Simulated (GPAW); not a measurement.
# ZrB (Fm-3m) in GPAW: further runs

Runs on ZrB. Level: PBEsol. Tasks: relaxation of cell and atoms.

Everything below comes from runs of GPAW 26.7.0. Logs are shortened: lines on timing, memory, paths and dates and some standing lists are left out, and cuts for length are marked. The log counts tension as positive stress, the text compression.

**1. The structure**

It takes space group Fm-3m (No. 225, cubic). Conventional cell: a = 4.650 Å, b = 4.650 Å, c = 4.650 Å, α = 90.00°, β = 90.00°, γ = 90.00°. Around Zr (site symmetry m-3m) lie 6 B at 2.33 Å. B (site symmetry m-3m) has 6 Zr at 2.33 Å as nearest neighbours.

**2. Relaxation of cell and atoms, PBEsol**

run.py

```python
from ase.filters import FrechetCellFilter
from ase.io import read, write
from ase.optimize import BFGS
from gpaw import GPAW, PW, setup_paths

setup_paths.insert(0, '.')

atoms = read('ZrB.xyz')

calc = GPAW(mode=PW(800),
            xc='PBEsol',
            kpts={'size': (10, 10, 10), 'gamma': True},
            occupations={'name': 'fermi-dirac', 'width': 0.05},
            nbands=17,
            convergence={'density': 1e-05, 'forces': 0.0001},
            maxiter=150,
            txt='gpaw.txt')
atoms.calc = calc
opt = BFGS(FrechetCellFilter(atoms), trajectory='relax.traj', logfile='-')
done = opt.run(fmax=0.02, steps=60)
calc.write('gs.gpw')
write('result.traj', atoms)
print('Converged:', done)
print('Cell:', atoms.cell.cellpar().round(4))
print('Volume:', round(atoms.get_volume(), 4))
print(atoms.get_scaled_positions().round(5))
```

ZrB.xyz

```xyz
2
Lattice="0.0000000000 2.3250000000 2.3250000000 2.3250000000 0.0000000000 2.3250000000 2.3250000000 2.3250000000 0.0000000000" Properties=species:S:1:pos:R:3 pbc="T T T"
Zr     0.0000000000      0.0000000000      0.0000000000
B      2.3250000000      2.3250000000      2.3250000000
```

Potentials or basis: PAW data sets generated in the run's folder for this functional, pw.

On the command line:

```
$ gpaw-setup -f PBEsol B Zr
$ OMP_NUM_THREADS=1 python run.py
```

gpaw.txt:

```text
__  _  _
 | _ |_)|_||  |
 |__||  | ||/\| - 26.7.0

Input parameters:
  mode=PW(ecut=800.0),
  convergence={'density': 1e-05, 'forces': 0.0001},
  kpts=MonkhorstPack(size=(10, 10, 10), gamma=True),
  maxiter=150,
  nbands=17,
  occupations=Occupations(name='fermi-dirac', width=0.05),
  xc=XC(name='PBEsol')

Diagonalizing LCAO Hamiltonian
Converting LCAO to pw mode

               B

       Zr

Atoms  # Å, Bohr magnetons
|   | symbol |        x |        y |        z |    initial magnetic moments |
|---|--------|----------|----------|----------|-----------------------------|
| 0 |     Zr | 0.000000 | 0.000000 | 0.000000 | ( 0.0000,  0.0000,  0.0000) |
| 1 |      B | 2.325000 | 2.325000 | 2.325000 | ( 0.0000,  0.0000,  0.0000) |

Unit cell  # Å
| periodic |        x |        y |        z |  lengths |    angles |
|----------|----------|----------|----------|----------|-----------|
|      yes | 0.000000 | 2.325000 | 2.325000 | 3.288047 | 60.000000 |
|      yes | 2.325000 | 0.000000 | 2.325000 | 3.288047 | 60.000000 |
|      yes | 2.325000 | 2.325000 | 0.000000 | 3.288047 | 60.000000 |

Number of symmetries: 48
Symmetry operations  # r_c * U_cc + t_c -> r_c
|    | kind |            matrix            |
|----|------|------------------------------|
|  0 |  σ   |  1, 0, 0,  1, 0,-1,  1,-1, 0 |
|  1 |  C2  |  1, 0, 0,  1,-1, 0,  1, 0,-1 |
|  2 |  E   |  1, 0, 0,  0, 1, 0,  0, 0, 1 |
|  3 |  σ   |  1, 0, 0,  0, 0, 1,  0, 1, 0 |
|  4 |  C4  |  1, 0,-1,  1, 0, 0,  1,-1, 0 |
|  5 |  S6  |  1, 0,-1,  1,-1, 0,  1, 0, 0 |
|  6 |  σ   |  1, 0,-1,  0, 1,-1,  0, 0,-1 |
|  7 |  C3  |  1, 0,-1,  0, 0,-1,  0, 1,-1 |
|  8 |  S6  |  1,-1, 0,  1, 0, 0,  1, 0,-1 |
[... 173 lines left out ...]
SCF iterations
|iter     | |      energy | eigst |  dens |force |
|---------|-|-------------|-------|-------|------|
|iter:   1| |  -16.360643 | +0.21 |       |      |
|iter:   2| |  -16.164485 | -1.70 | -0.99 |      |
|iter:   3| |  -15.569006 | -1.26 | -1.05 |      |
|iter:   4| |  -15.576536 | -3.49 | -1.90 |      |
|iter:   5| |  -15.579485 | -4.07 | -2.18 |      |
|iter:   6| |  -15.579486c| -6.15 | -3.64 |      |
|iter:   7| |  -15.579486c| -7.70c| -4.24 |      |
|iter:   8| |  -15.579486c| -8.94c| -4.77 |      |
|iter:   9| |  -15.579486c| -9.98c| -5.92c|      |
|iter:  10| |  -15.579486c|-10.50c| -6.38c|-27.52c|

Converged in 10 steps
Energy contributions relative to reference atoms: (reference = -98503.708226)

Energy contributions:
  Kinetic:          25.644301
  Coulomb:         -22.661695
  Zero:              0.405143
  External:          0.000000
  Xc:              -18.963190
  Entropy:          -0.008090
  Spinorbit:         0.000000
  ----------------------------
  Free energy:     -15.583531
[... 65 lines left out ...]
|  2 |  E   |  1, 0, 0,  0, 1, 0,  0, 0, 1 |
|  3 |  σ   |  1, 0, 0,  0, 0, 1,  0, 1, 0 |
|  4 |  C4  |  1, 0,-1,  1, 0, 0,  1,-1, 0 |
|  5 |  S6  |  1, 0,-1,  1,-1, 0,  1, 0, 0 |
|  6 |  σ   |  1, 0,-1,  0, 1,-1,  0, 0,-1 |
|  7 |  C3  |  1, 0,-1,  0, 0,-1,  0, 1,-1 |
|  8 |  S6  |  1,-1, 0,  1, 0, 0,  1, 0,-1 |
[... 227 lines left out ...]
Stress tensor  # eV/Ang^3
|         x |         y |         z |
|-----------|-----------|-----------|
| -0.103007 | -0.000000 | -0.000000 |
| -0.000000 | -0.103007 |  0.000000 |
| -0.000000 |  0.000000 | -0.103007 |

Forces  # eV/Ang
|        x |        y |        z |
|----------|----------|----------|
| -0.00000 | -0.00000 | -0.00000 |  # Zr   0
|  0.00000 | -0.00000 | -0.00000 |  # B    1

Interpolating wave functions to new cell

               B

       Zr

Atoms  # Å, Bohr magnetons
|   | symbol |         x |         y |        z |    initial magnetic moments |
|---|--------|-----------|-----------|----------|-----------------------------|
| 0 |     Zr | -0.000000 | -0.000000 | 0.000000 | ( 0.0000,  0.0000,  0.0000) |
| 1 |      B |  2.421436 |  2.421436 | 2.421436 | ( 0.0000,  0.0000,  0.0000) |

Unit cell  # Å
| periodic |         x |         y |         z |  lengths |    angles |
|----------|-----------|-----------|-----------|----------|-----------|
|      yes | -0.000000 |  2.421436 |  2.421436 | 3.424428 | 60.000000 |
|      yes |  2.421436 | -0.000000 |  2.421436 | 3.424428 | 60.000000 |
|      yes |  2.421436 |  2.421436 | -0.000000 | 3.424428 | 60.000000 |

Number of symmetries: 48
Symmetry operations  # r_c * U_cc + t_c -> r_c
|    | kind |            matrix            |
|----|------|------------------------------|
|  0 |  σ   |  1, 0, 0,  1, 0,-1,  1,-1, 0 |
|  1 |  C2  |  1, 0, 0,  1,-1, 0,  1, 0,-1 |
|  2 |  E   |  1, 0, 0,  0, 1, 0,  0, 0, 1 |
|  3 |  σ   |  1, 0, 0,  0, 0, 1,  0, 1, 0 |
|  4 |  C4  |  1, 0,-1,  1, 0, 0,  1,-1, 0 |
|  5 |  S6  |  1, 0,-1,  1,-1, 0,  1, 0, 0 |
|  6 |  σ   |  1, 0,-1,  0, 1,-1,  0, 0,-1 |
|  7 |  C3  |  1, 0,-1,  0, 0,-1,  0, 1,-1 |
|  8 |  S6  |  1,-1, 0,  1, 0, 0,  1, 0,-1 |
[... 227 lines left out ...]
Stress tensor  # eV/Ang^3
|         x |         y |         z |
|-----------|-----------|-----------|
| -0.009779 |  0.000000 |  0.000000 |
|  0.000000 | -0.009779 | -0.000000 |
|  0.000000 | -0.000000 | -0.009779 |

Forces  # eV/Ang
|        x |        y |        z |
|----------|----------|----------|
|  0.00000 | -0.00000 | -0.00000 |  # Zr   0
| -0.00000 |  0.00000 |  0.00000 |  # B    1

Interpolating wave functions to new cell

               B

       Zr

Atoms  # Å, Bohr magnetons
|   | symbol |         x |         y |        z |    initial magnetic moments |
|---|--------|-----------|-----------|----------|-----------------------------|
| 0 |     Zr | -0.000000 | -0.000000 | 0.000000 | ( 0.0000,  0.0000,  0.0000) |
| 1 |      B |  2.428238 |  2.428238 | 2.428238 | ( 0.0000,  0.0000,  0.0000) |

Unit cell  # Å
| periodic |         x |         y |        z |  lengths |    angles |
|----------|-----------|-----------|----------|----------|-----------|
|      yes | -0.000000 |  2.428238 | 2.428238 | 3.434047 | 60.000000 |
|      yes |  2.428238 | -0.000000 | 2.428238 | 3.434047 | 60.000000 |
|      yes |  2.428238 |  2.428238 | 0.000000 | 3.434047 | 60.000000 |

Number of symmetries: 48
Symmetry operations  # r_c * U_cc + t_c -> r_c
|    | kind |            matrix            |
|----|------|------------------------------|
|  0 |  σ   |  1, 0, 0,  1, 0,-1,  1,-1, 0 |
|  1 |  C2  |  1, 0, 0,  1,-1, 0,  1, 0,-1 |
|  2 |  E   |  1, 0, 0,  0, 1, 0,  0, 0, 1 |
|  3 |  σ   |  1, 0, 0,  0, 0, 1,  0, 1, 0 |
|  4 |  C4  |  1, 0,-1,  1, 0, 0,  1,-1, 0 |
|  5 |  S6  |  1, 0,-1,  1,-1, 0,  1, 0, 0 |
|  6 |  σ   |  1, 0,-1,  0, 1,-1,  0, 0,-1 |
|  7 |  C3  |  1, 0,-1,  0, 0,-1,  0, 1,-1 |
|  8 |  S6  |  1,-1, 0,  1, 0, 0,  1, 0,-1 |
[... 226 lines left out ...]
Stress tensor  # eV/Ang^3
|         x |         y |         z |
|-----------|-----------|-----------|
| -0.000719 |  0.000000 | -0.000000 |
|  0.000000 | -0.000719 |  0.000000 |
| -0.000000 |  0.000000 | -0.000719 |

Forces  # eV/Ang
|       x |        y |        z |
|---------|----------|----------|
| 0.00000 | -0.00000 | -0.00000 |  # Zr   0
| 0.00000 | -0.00000 | -0.00000 |  # B    1

# Writing to gs.gpw (mode='')
```

Wall time 83 s (1 thread of Arm Neoverse V2, shared host); peak memory 0.23 GiB.

Results:

```yaml
Free_energy: -15.8685 eV
Relaxed_volume: 14.32 Å³/atom
Relaxed_cell: a = 3.434 Å, b = 3.434 Å, c = 3.434 Å, α = 60.00°, β = 60.00°, γ = 60.00°
Space_group_after_relaxing_to_0.05_Å: Fm-3m (No. 225)
Energy_gained_by_relaxing: 141.6 meV/atom
Ionic_steps: 4
Pressure_after_relaxing: 0.1 GPa
Band_gap_on_the_k_mesh: none (metal or under the smearing width)
```

The path:
```tsv
step	energy change (eV)	largest force (eV/Å)	pressure (GPa)	volume (Å³)
1	0.0000	0.0000	28.56	25.14
2	-0.1727	0.0000	16.50	26.37
3	-0.2819	0.0000	1.57	28.40
4	-0.2833	0.0000	0.12	28.64
```

Final structure:
```yaml
crystal:
  lattice:
    - [0.00000, 2.42824, 2.42824]
    - [2.42824, 0.00000, 2.42824]
    - [2.42824, 2.42824, 0.00000]
  atoms:
    - { symbol: Zr, position: [0.00000, 0.00000, 0.00000] }
    - { symbol: B, position: [0.50000, 0.50000, 0.50000] }
```

Levels at points of the mesh, in eV from the Fermi level:
| k point | band 4 | band 5 | band 6 | band 7 | band 8 | band 9 | band 10 | band 11 | band 12 | band 13 |
| --- | --- | --- | --- | --- | --- | --- | --- | --- | --- | --- |
| (0.00, 0.00, 0.00) | -25.08 | -8.08 | 1.76 | 1.76 | 1.76 | 3.25 | 3.25 | 3.53 | 3.53 | 3.53 |
| (0.50, 0.50, 0.00) | -25.30 | -6.11 | -0.85 | -0.71 | 2.15 | 2.15 | 4.74 | 5.93 | 5.93 | 8.92 |
| (0.50, 0.50, 0.50) | -25.15 | -4.04 | -3.88 | -1.18 | -1.18 | 4.98 | 4.98 | 6.30 | 7.63 | 11.71 |

Caveat: the real-space grid changes only in steps as the cell moves. Zero-point motion and thermal expansion aren't in these numbers.

**3. Relaxation of cell and atoms, PBEsol, target pressure 2 GPa, at which the enthalpy is minimised**

run.py: that of step 2 with these lines changed.

```diff
@@ -3,2 +3,3 @@
 from ase.optimize import BFGS
+from ase.units import GPa
 from gpaw import GPAW, PW, setup_paths
@@ -18,3 +19,3 @@
 atoms.calc = calc
-opt = BFGS(FrechetCellFilter(atoms), trajectory='relax.traj', logfile='-')
+opt = BFGS(FrechetCellFilter(atoms, scalar_pressure=2 * GPa), trajectory='relax.traj', logfile='-')
 done = opt.run(fmax=0.02, steps=60)
```

ZrB.xyz is that of step 2.

Potentials or basis: PAW data sets generated in the run's folder for this functional, pw.

On the command line:

```
$ gpaw-setup -f PBEsol B Zr
$ OMP_NUM_THREADS=1 python run.py
```

gpaw.txt:

```text
__  _  _
 | _ |_)|_||  |
 |__||  | ||/\| - 26.7.0

Input parameters:
  mode=PW(ecut=800.0),
  convergence={'density': 1e-05, 'forces': 0.0001},
  kpts=MonkhorstPack(size=(10, 10, 10), gamma=True),
  maxiter=150,
  nbands=17,
  occupations=Occupations(name='fermi-dirac', width=0.05),
  xc=XC(name='PBEsol')

Diagonalizing LCAO Hamiltonian
Converting LCAO to pw mode

               B

       Zr

Atoms  # Å, Bohr magnetons
|   | symbol |        x |        y |        z |    initial magnetic moments |
|---|--------|----------|----------|----------|-----------------------------|
| 0 |     Zr | 0.000000 | 0.000000 | 0.000000 | ( 0.0000,  0.0000,  0.0000) |
| 1 |      B | 2.325000 | 2.325000 | 2.325000 | ( 0.0000,  0.0000,  0.0000) |

Unit cell  # Å
| periodic |        x |        y |        z |  lengths |    angles |
|----------|----------|----------|----------|----------|-----------|
|      yes | 0.000000 | 2.325000 | 2.325000 | 3.288047 | 60.000000 |
[... 828 lines left out ...]
|  5 |  S6  |  1, 0,-1,  1,-1, 0,  1, 0, 0 |
|  6 |  σ   |  1, 0,-1,  0, 1,-1,  0, 0,-1 |
|  7 |  C3  |  1, 0,-1,  0, 0,-1,  0, 1,-1 |
|  8 |  S6  |  1,-1, 0,  1, 0, 0,  1, 0,-1 |
[... 173 lines left out ...]
SCF iterations
|iter     | |      energy | eigst |  dens |force |
|---------|-|-------------|-------|-------|------|
|iter:   1| |  -15.861597 | -2.01 |       |      |
|iter:   2| |  -15.861361 | -4.24 | -2.51 |      |
|iter:   3| |  -15.860391c| -4.05 | -2.55 |      |
|iter:   4| |  -15.860425c| -5.61 | -3.25 |      |
|iter:   5| |  -15.860434c| -6.58 | -3.75 |      |
|iter:   6| |  -15.860440c| -6.82 | -3.98 |      |
|iter:   7| |  -15.860440c| -7.56c| -4.99 |      |
|iter:   8| |  -15.860440c| -8.39c| -5.51c|      |
|iter:   9| |  -15.860440c| -9.14c| -6.69c|-29.09c|

Converged in 9 steps
Energy contributions relative to reference atoms: (reference = -98503.708226)

Energy contributions:
  Kinetic:          11.556573
  Coulomb:         -11.820522
  Zero:              0.385032
  External:          0.000000
  Xc:              -15.975924
  Entropy:          -0.011199
  Spinorbit:         0.000000
  ----------------------------
  Free energy:     -15.866039
  Extrapolated:    -15.860440
[... 26 lines left out ...]
Stress tensor  # eV/Ang^3
|         x |         y |         z |
|-----------|-----------|-----------|
| -0.013023 | -0.000000 | -0.000000 |
| -0.000000 | -0.013023 |  0.000000 |
| -0.000000 |  0.000000 | -0.013023 |

Forces  # eV/Ang
|       x |       y |        z |
|---------|---------|----------|
| 0.00000 | 0.00000 | -0.00000 |  # Zr   0
| 0.00000 | 0.00000 |  0.00000 |  # B    1

# Writing to gs.gpw (mode='')
```

Run time: 81 s. Hardware: 1 thread of Arm Neoverse V2, shared host; peak memory 0.23 GiB.

What came out:

- Free energy: -15.8660 eV
- Relaxed volume: 14.16 Å³/atom
- Relaxed cell: a = 3.421 Å, b = 3.421 Å, c = 3.421 Å, α = 60.00°, β = 60.00°, γ = 60.00°
- Space group after relaxing (to 0.05 Å): Fm-3m (No. 225)
- Energy change on relaxing (the enthalpy is what falls): -140.5 meV/atom
- Ionic steps: 4
- Pressure after relaxing: 2.1 GPa
- Band gap on the k mesh: none (metal or under the smearing width)

The path:
```tsv
step	energy change (eV)	largest force (eV/Å)	pressure (GPa)	volume (Å³)
1	0.0000	0.0000	28.56	25.14
2	-0.1633	0.0000	17.28	26.28
3	-0.2776	0.0000	3.32	28.12
4	-0.2810	0.0000	2.09	28.31
```

Final structure:
```xyz
2
Lattice="0.0000 2.4191 2.4191 2.4191 0.0000 2.4191 2.4191 2.4191 0.0000" Properties=species:S:1:pos:R:3 pbc="T T T"
Zr    0.0000    0.0000    0.0000
B     2.4191    2.4191    2.4191
```

Levels at points of the mesh, in eV from the Fermi level:
```
           k point  band 6  band 7  band 8  band 9  band 10  band 11
(0.00, 0.00, 0.00)    1.77    1.77    1.77    3.29     3.29     3.56
(0.50, 0.50, 0.00)   -0.87   -0.68    2.18    2.18     4.80     6.01
(0.50, 0.50, 0.50)   -3.91   -1.20   -1.20    5.04     5.04     6.39
```

Caveat: the real-space grid changes only in steps as the cell moves. Zero-point motion and thermal expansion aren't in these numbers.

**4. Relaxation of cell and atoms, PBEsol, target pressure 5 GPa, at which the enthalpy is minimised**

run.py: that of step 3 with these lines changed.

```diff
@@ -19,3 +19,3 @@
 atoms.calc = calc
-opt = BFGS(FrechetCellFilter(atoms, scalar_pressure=2 * GPa), trajectory='relax.traj', logfile='-')
+opt = BFGS(FrechetCellFilter(atoms, scalar_pressure=5 * GPa), trajectory='relax.traj', logfile='-')
 done = opt.run(fmax=0.02, steps=60)
```

ZrB.xyz is that of step 3.

On the command line:

```
$ gpaw-setup -f PBEsol B Zr
$ OMP_NUM_THREADS=1 python run.py
```

It took 81 s on 1 thread of Arm Neoverse V2, shared host; peak memory 0.22 GiB.

Results (log left out):

```
Free energy                                            : -15.8556 eV
Relaxed volume                                         : 13.93 Å³/atom
Relaxed cell                                           : a = 3.403 Å, b = 3.403 Å, c = 3.403 Å, α = 60.00°, β = 60.00°, γ = 60.00°
Space group after relaxing (to 0.05 Å)                 : Fm-3m (No. 225)
Energy change on relaxing (the enthalpy is what falls) : -135.4 meV/atom
Ionic steps                                            : 4
Pressure after relaxing                                : 5.1 GPa
Band gap on the k mesh                                 : none (metal or under the smearing width)
```

The path:
| step | energy change (eV) | largest force (eV/Å) | pressure (GPa) | volume (Å³) |
| --- | --- | --- | --- | --- |
| 1 | 0.0000 | 0.0000 | 28.56 | 25.14 |
| 2 | -0.1485 | 0.0000 | 18.47 | 26.15 |
| 3 | -0.2659 | 0.0000 | 6.01 | 27.72 |
| 4 | -0.2707 | 0.0000 | 5.05 | 27.86 |

Final structure:
```cif
data_structure
_symmetry_space_group_name_H-M 'P 1'
_symmetry_Int_Tables_number 1
_cell_length_a 3.4026
_cell_length_b 3.4026
_cell_length_c 3.4026
_cell_angle_alpha 60.000
_cell_angle_beta 60.000
_cell_angle_gamma 60.000
_cell_volume 27.86
loop_
_atom_site_label
_atom_site_type_symbol
_atom_site_fract_x
_atom_site_fract_y
_atom_site_fract_z
_atom_site_occupancy
Zr1 Zr 0.00000 0.00000 0.00000 1
B1 B 0.50000 0.50000 0.50000 1
```

Levels at points of the mesh, in eV from the Fermi level:
| k point | band 4 | band 5 | band 6 | band 7 | band 8 | band 9 | band 10 | band 11 | band 12 | band 13 |
| --- | --- | --- | --- | --- | --- | --- | --- | --- | --- | --- |
| (0.00, 0.00, 0.00) | -24.95 | -8.14 | 1.79 | 1.79 | 1.79 | 3.35 | 3.35 | 3.60 | 3.60 | 3.60 |
| (0.50, 0.50, 0.00) | -25.18 | -6.18 | -0.91 | -0.64 | 2.23 | 2.23 | 4.89 | 6.13 | 6.13 | 9.26 |
| (0.50, 0.50, 0.50) | -25.02 | -3.96 | -3.95 | -1.22 | -1.22 | 5.14 | 5.14 | 6.51 | 7.76 | 12.06 |

Caveat: the real-space grid changes only in steps as the cell moves. Zero-point motion and thermal expansion aren't in these numbers.

**5. Summary**

| cell | target pressure | gap on the mesh (eV) | pressure (GPa) |
| --- | --- | --- | --- |
| relaxed | - | none | 0.1 |
| relaxed to 2 GPa | 2 GPa | none | 2.1 |
| relaxed to 5 GPa | 5 GPa | none | 5.1 |

Alike in all rows: task relaxation of cell and atoms; level PBEsol; potentials or basis PAW data sets generated in the run's folder for this functional, pw; no spin polarisation; k mesh 10 × 10 × 10; cutoff (eV) 800; smearing fermi-dirac 0.05 eV.

Caveats: the real-space grid changes only in steps as the cell moves.

Total energies depend on the potentials used, so only differences within one code and one set of settings carry meaning.
